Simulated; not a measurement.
# ScS: response to strain

Aim: deform ScS (zz strain of +2 %) and compute stress, forces and field gradients with LAPW, PAW and all-electron datasets made for the crystal.

Method: DFT LDA, scalar-relativistic.

## (1) The system as given

It takes space group Fm-3m (No. 225, cubic). Conventional cell: a = 5.166 Å, b = 5.166 Å, c = 5.166 Å, α = 90.00°, β = 90.00°, γ = 90.00°. Around Sc (site symmetry m-3m) lie 6 S at 2.58 Å. S (site symmetry m-3m) is surrounded by 6 Sc at 2.58 Å.

As a file:

```
CELL_PARAMETERS angstrom
0.00000 2.58300 2.58300
2.58300 0.00000 2.58300
2.58300 2.58300 0.00000
ATOMIC_POSITIONS crystal
Sc 0.50000 0.50000 0.50000
S 0.00000 0.00000 0.00000
```

Atoms are numbered in the order of the input: Sc1, S2.

## (2) The deformed structure

Space group Fm-3m before, I4/mmm after.

## (3) Full-potential LAPW

input.yaml reads:

```yaml
crystal:
  lattice:
    - [0.0, 2.583, 2.63466]
    - [2.583, 0.0, 2.63466]
    - [2.583, 2.583, 0.0]
  atoms:
    - { symbol: Sc, position: [0.5, 0.5, 0.5] }
    - { symbol: S, position: [0.0, 0.0, 0.0] }
kpoints:
  mp_grid: { grid: [10, 10, 10] }
  band_path:
    path:
      - [0.0, 0.0, 0.0]
      - [0.0, 0.5, 0.5]
      - [0.25, 0.75, 0.5]
      - [0.0, 0.5, 0.0]
      - [0.0, 0.0, 0.0]
      - [0.5, 0.5, 0.0]
      - [0.3701460977, 0.6298539023, 0.0]
      - [-0.3701460977, 0.3701460977, 0.0]
      - [0.0, 0.0, 0.0]
    npoints: 5
scf:
  occupations: { method: fermi_dirac, width: 0.02 }
hamiltonian:
  xc: lda
  pseudopotentials: { kind: all_electron, lapw: { basis_error: 0.00025 } }
output:
  forces: true
  stress: true
  eigenvalues: true
```

Started as:

```bash
dft run input.yaml --threads 1 --pin off --max-ram 3072MiB --backend cpu --events-out ev --progress --plain --runs-dir out
```

What it wrote, shortened:

```text
LAPW: plane waves up to 8.216 Å⁻¹, error target 2.5e-4 eV per atom; small_component_spin mean_spin; S in spheres of 1.166 Å, 14 of its electrons in bands, Dirac shells []; Sc in spheres of 1.417 Å, 11 of its electrons in bands, Dirac shells []
[...]
Pseudopotentials: kind: all_electron
Pseudopotential: Sc, LAPW, valence charge 11, Koelling and Harmon's equation, gaussian nucleus
Pseudopotential: S, LAPW, valence charge 14, Koelling and Harmon's equation, gaussian nucleus
Functional definition: SPW92
[...]
Crystal: 2 atoms, lattice volume = 35.156 Å³
Basis set: ecut = 257.1695947083971 eV, 331 PW (Γ), exchange–correlation at level 2
Bands: 17, of which v1, the nominal top of the filled ones, is band 13 counted from 1 (12 counted from 0)
Symmetry: 16 space group operations
Space group: I4/mmm (ITA 139), of the structure as read, at distance tolerance 3.3e-5 Å
k-points: 102 of 1000
[...]
SCF iter   1: F=—  HF=-31583.370541 eV  |F-HF|=—  |Δ(HF+E_count)|=         —  Δρ=2.84e-2  dr2=4.97e-1  ethr=1.99e-3  ⟨swp⟩=2.1  Hψ=12017  notcnv=0
[...]
SCF iter   8: F=-31583.201924 eV  HF=-31583.201924 eV  |F-HF|=1.80e-9  |Δ(HF+E_count)|=   4.77e-8  Δρ=7.49e-6  dr2=2.95e-8  ethr=1.02e-9  ⟨swp⟩=2.0  Hψ=5686  notcnv=0
[...]
NSCF: frozen V_eff on 41 k-points
SCF converged after 8 iterations
Free energy (F): -31583.201924 eV
[...]
E sigma→0 (E₀):  -31583.201319 eV
Entropy (-TS):   -0.001211 eV (-0.606 meV/atom)
Fermi energy:    12.633884 eV
[...]
--- Forces (eV/Å), atoms counted from 1 ---
  atom   1  Sc     0.00000000     0.00000000     0.00000000
  atom   2  S     -0.00000000     0.00000000    -0.00000000
[...]
--- Stress (GPa, compression-positive) ---
       -4.868505       0.000000       0.000000
        0.000000      -4.868505       0.000000
        0.000000       0.000000      -8.632406
  P = ⅓ Tr σ = -6.1231 GPa (-61.231 kbar)
--- Band table (eV; the first three rows and the last of 102) ---
  k-point 0: bands = ["-193.2995", "-138.9936", "-138.9878", "-138.9878", "-37.1960", "-16.0812", "-16.0812", "-16.0787", "-2.7918", "9.6780", "9.6983", "9.6983", "12.1578", "12.3199", "12.3199", "12.7154", "12.7834", "15.0377", "21.2341", "22.8109", "22.8109"]
[...]
```

Run time: 21 s. Hardware: 1 thread of Arm Neoverse V2, shared host; peak memory 0.43 GiB.

This run gives: pressure -6.12 GPa; no gap.

## (4) PAW on the default files

input.yaml reads:

```yaml
crystal:
  lattice:
    - [0.0, 2.583, 2.63466]
    - [2.583, 0.0, 2.63466]
    - [2.583, 2.583, 0.0]
  atoms:
    - { symbol: Sc, position: [0.5, 0.5, 0.5] }
    - { symbol: S, position: [0.0, 0.0, 0.0] }
kpoints:
  mp_grid: { grid: [10, 10, 10] }
scf:
  occupations: { method: fermi_dirac, width: 0.02 }
hamiltonian:
  xc: lda
  pseudopotentials: { kind: paw }
output:
  forces: true
  stress: true
  eigenvalues: true
  efg: { contact_densities: true }
  write_density: true
  write_potential: true
  elf: true
  volumetric_format: npy
```

Started as:

```bash
dft run input.yaml --threads 1 --pin off --max-ram 3072MiB --backend cpu --events-out ev --progress --plain --runs-dir out
```

What it wrote, shortened:

```text
[...]
Pseudopotentials: kind: paw
Pseudopotential: Sc, paw, valence charge 11, recommended cutoff 420 eV (normal)
Pseudopotential: S, paw, valence charge 6, recommended cutoff 420 eV (normal)
[... 1 set-up line as earlier in the session ...]
[...]
Crystal: 2 atoms, lattice volume = 35.156 Å³
Basis set: ecut = 420 eV, 685 PW (Γ)
Bands: 13, of which v1, the nominal top of the filled ones, is band 9 counted from 1 (8 counted from 0)
[... 2 set-up lines as earlier in the session ...]
k-points: 102 of 1000
[...]
SCF iter   1: F=—  HF=-2962.671622 eV  |F-HF|=—  |Δ(HF+E_count)|=         —  Δρ=5.33e-3  dr2=8.21e-3  ethr=1.77e-3  ⟨swp⟩=5.9  Hψ=15850  notcnv=0
[...]
SCF iter   6: F=-2962.668432 eV  HF=-2962.668432 eV  |F-HF|=7.19e-9  |Δ(HF+E_count)|=   1.88e-7  Δρ=5.67e-6  dr2=1.18e-8  ethr=5.88e-10  ⟨swp⟩=11.1  Hψ=9910  notcnv=0
[...]
  atom   1  Sc     0.00000000    -0.00000000    -0.00000000
  atom   2  S     -0.00000000    -0.00000000    -0.00000000
[...]
--- Stress (GPa, compression-positive) ---
       -4.888067       0.000000       0.000000
        0.000000      -4.888067       0.000000
        0.000000       0.000000      -8.647155
  P = ⅓ Tr σ = -6.1411 GPa (-61.411 kbar)
--- PAW observables at the nuclei: V_zz in 10²¹ V/m², potentials from the cell's mean, atoms counted from 1 ---
  atom   1  Sc V_zz =    +0.909731   η = 0.0000   by run symmetry: allowed
            electrostatic potential = -2370.464317 V   contact ρ = 48228.934893 e/Å³
  atom   2  S  V_zz =    +0.802267   η = 0.0000   by run symmetry: allowed
            electrostatic potential = -1636.503291 V   contact ρ = 19600.166202 e/Å³
--- Band table (eV; the first three rows and the last of 102) ---
  k-point 0: bands = ["-37.9066", "-16.7964", "-16.7964", "-16.7936", "-3.4980", "8.9741", "8.9944", "8.9944", "11.4540", "11.6161", "11.6161", "12.0121", "12.0801", "14.3313", "20.5308", "22.1064", "22.1064"]
[...]
```

Run time: 4.8 s. Hardware: 1 thread of Arm Neoverse V2, shared host; peak memory 0.37 GiB.

Result: pressure -6.14 GPa; no gap; Vzz Sc1 0.91 (η = 0.00), S2 0.80 (η = 0.00) (10²¹ V/m²).

The fields are shown in the conventional cell of this run's space group, carried over from its grid by interpolation.

Density in a lattice plane of the grid's cell (edges 3.65 and 5.27 Å, at 0.000 of the third edge), which holds Sc and S.

Ten even steps from '0' (-0.05 e/Å³) to '9' (7.39 e/Å³):
```
0111000000000111
1111000000000111
1100000000000001
0000000000000000
0000000000000000
0000000000000000
1100000000000001
5421000000000124
9852000000000258
9963000000000369
9852000000000258
5421000000000124
1100000000000001
0000000000000000
0000000000000000
0000000000000000
1100000000000001
1111000000000111
0111000000000111
0011100000001110
```
Columns run along the first of these edges and rows up along the second, over one cell in 16 and 20 even steps from the bottom left corner. Atoms in the plane (fractional): Sc at (0.00, 0.50), S at (0.00, 0.00).

ELF in the same plane.

Ten even steps from ' ' (0.02) to '@' (0.84):
```
..--##@@@@%%++::..::++%%@@@@##--
##%%@@@@@@##==::..::==##@@@@@@%%
@@@@@@@@%%**--......--**%%@@@@@@
%%%%%%##++--::..  ..::--++##%%%%
--------::....      ....::------
......                      ....
**++==..      ......      ..==++
%%%%%%++..    ......    ..++%%%%
--++%%##--    ......    --##%%++
  ::##%%==..  ......  ..==%%##::
--++%%##--    ......    --##%%++
%%%%%%++..    ......    ..++%%%%
**++==..      ......      ..==++
......                      ....
--------::....      ....::------
%%%%%%##++--::..  ..::--++##%%%%
@@@@@@@@%%**--......--**%%@@@@@@
##%%@@@@@@##==::..::==##@@@@@@%%
..--##@@@@%%++::..::++%%@@@@##--
    ++@@@@%%++::..::++%%@@@@++  
```
Columns run along the first of these edges and rows up along the second, over one cell in 16 and 20 even steps from the bottom left corner. Atoms in the plane (fractional): Sc at (0.00, 0.50), S at (0.00, 0.00).

Both are smooth fields of the valence electrons: close to the nuclei they are not physical.

Maxima of ELF outside the ion cores: 0.85 in the shell around S, 0.8 Å from S.

## (5) All-electron PAW on datasets made for the crystal

input.yaml, as its differences from that of step 4:

```diff
@@ -14,3 +14,3 @@
   xc: lda
-  pseudopotentials: { kind: paw }
+  pseudopotentials: { kind: all_electron, datasets: crystal }
 output:
@@ -20,5 +20 @@
   efg: { contact_densities: true }
-  write_density: true
-  write_potential: true
-  elf: true
-  volumetric_format: npy
```

Started as:

```bash
dft run input.yaml --threads 1 --pin off --max-ram 3072MiB --backend cpu --events-out ev --progress --plain --runs-dir out
```

What it wrote, shortened:

```text
[...]
band count auto-derived: 15 (N_el = 17.0; filled up to band 9; 13 by the electrons, moments and atoms)
[...]
[... 1 set-up line as earlier in the session ...]
Pseudopotential: Sc, paw, valence charge 11, recommended cutoff 240 eV (normal), Koelling and Harmon's equation, gaussian nucleus
Pseudopotential: S, paw, valence charge 6, recommended cutoff 240 eV (normal), Koelling and Harmon's equation, gaussian nucleus
[... 1 set-up line as earlier in the session ...]
[...]
Crystal: 2 atoms, lattice volume = 35.156 Å³
Basis set: ecut = 240 eV, 291 PW (Γ)
Bands: 15, of which v1, the nominal top of the filled ones, is band 9 counted from 1 (8 counted from 0)
[... 2 set-up lines as earlier in the session ...]
k-points: 102 of 1000
[...]
--- Forces (eV/Å), atoms counted from 1 ---
  atom   1  Sc     0.00000000     0.00000000     0.00000000
  atom   2  S     -0.00000000     0.00000000    -0.00000000
[...]
--- Stress (GPa, compression-positive) ---
       -4.868591       0.000000       0.000000
        0.000000      -4.868591      -0.000000
        0.000000       0.000000      -8.631956
  P = ⅓ Tr σ = -6.1230 GPa (-61.230 kbar)
--- PAW observables at the nuclei: V_zz in 10²¹ V/m², potentials from the cell's mean, atoms counted from 1 ---
  atom   1  Sc V_zz =    +0.955437   η = 0.0000   by run symmetry: allowed
            electrostatic potential = -2367.451447 V   contact ρ = 48273.910172 e/Å³
  atom   2  S  V_zz =    +0.802052   η = 0.0000   by run symmetry: allowed
            electrostatic potential = -1633.182897 V   contact ρ = 19617.940752 e/Å³
--- Band table (eV; the first three rows and the last of 102) ---
  k-point 0: bands = ["-37.1961", "-16.0813", "-16.0813", "-16.0787", "-2.7918", "9.6779", "9.6982", "9.6982", "12.1577", "12.3199", "12.3199", "12.7153", "12.7833", "15.0377"]
[...]
```

Wall time 8.5 s (1 thread of Arm Neoverse V2, shared host); peak memory 0.44 GiB.

Result: pressure -6.12 GPa; no gap; Vzz Sc1 0.96 (η = 0.00), S2 0.80 (η = 0.00) (10²¹ V/m²).

## (6) Stress and forces compared

Stress (GPa, compression positive):

| method | xx | yy | zz | yz | xz | xy |
| --- | --- | --- | --- | --- | --- | --- |
| LAPW | -4.87 | -4.87 | -8.63 | 0.00 | 0.00 | 0.00 |
| PAW | -4.89 | -4.89 | -8.65 | 0.00 | 0.00 | 0.00 |
| crystal datasets | -4.87 | -4.87 | -8.63 | 0.00 | 0.00 | 0.00 |

| method | pressure (GPa) | Vzz Sc1 (10²¹ V/m²) | Vzz S2 (10²¹ V/m²) | SCF cycles, all passes |
| --- | --- | --- | --- | --- |
| LAPW | -6.12 | – | – | 8 |
| PAW | -6.14 | 0.91 | 0.80 | 6 |
| crystal datasets | -6.12 | 0.96 | 0.80 | 9 |

## (7) Summary of results

| quantity | value |
| --- | --- |
| pressure | LAPW -6.12, PAW -6.14, crystal datasets -6.12 GPa |
| largest shear or deviatoric stress (LAPW) | 2.51 GPa |

What this shows: The largest part of the stress beyond the pressure is 2.51 GPa in size, in the zz component; the atoms are carried along and not relaxed. No run of the undeformed cell stands beside it, so the pressure holds what the given cell had before the change. PAW: stress within 0.02 GPa of LAPW. Crystal datasets: stress within 0.01 GPa of LAPW.
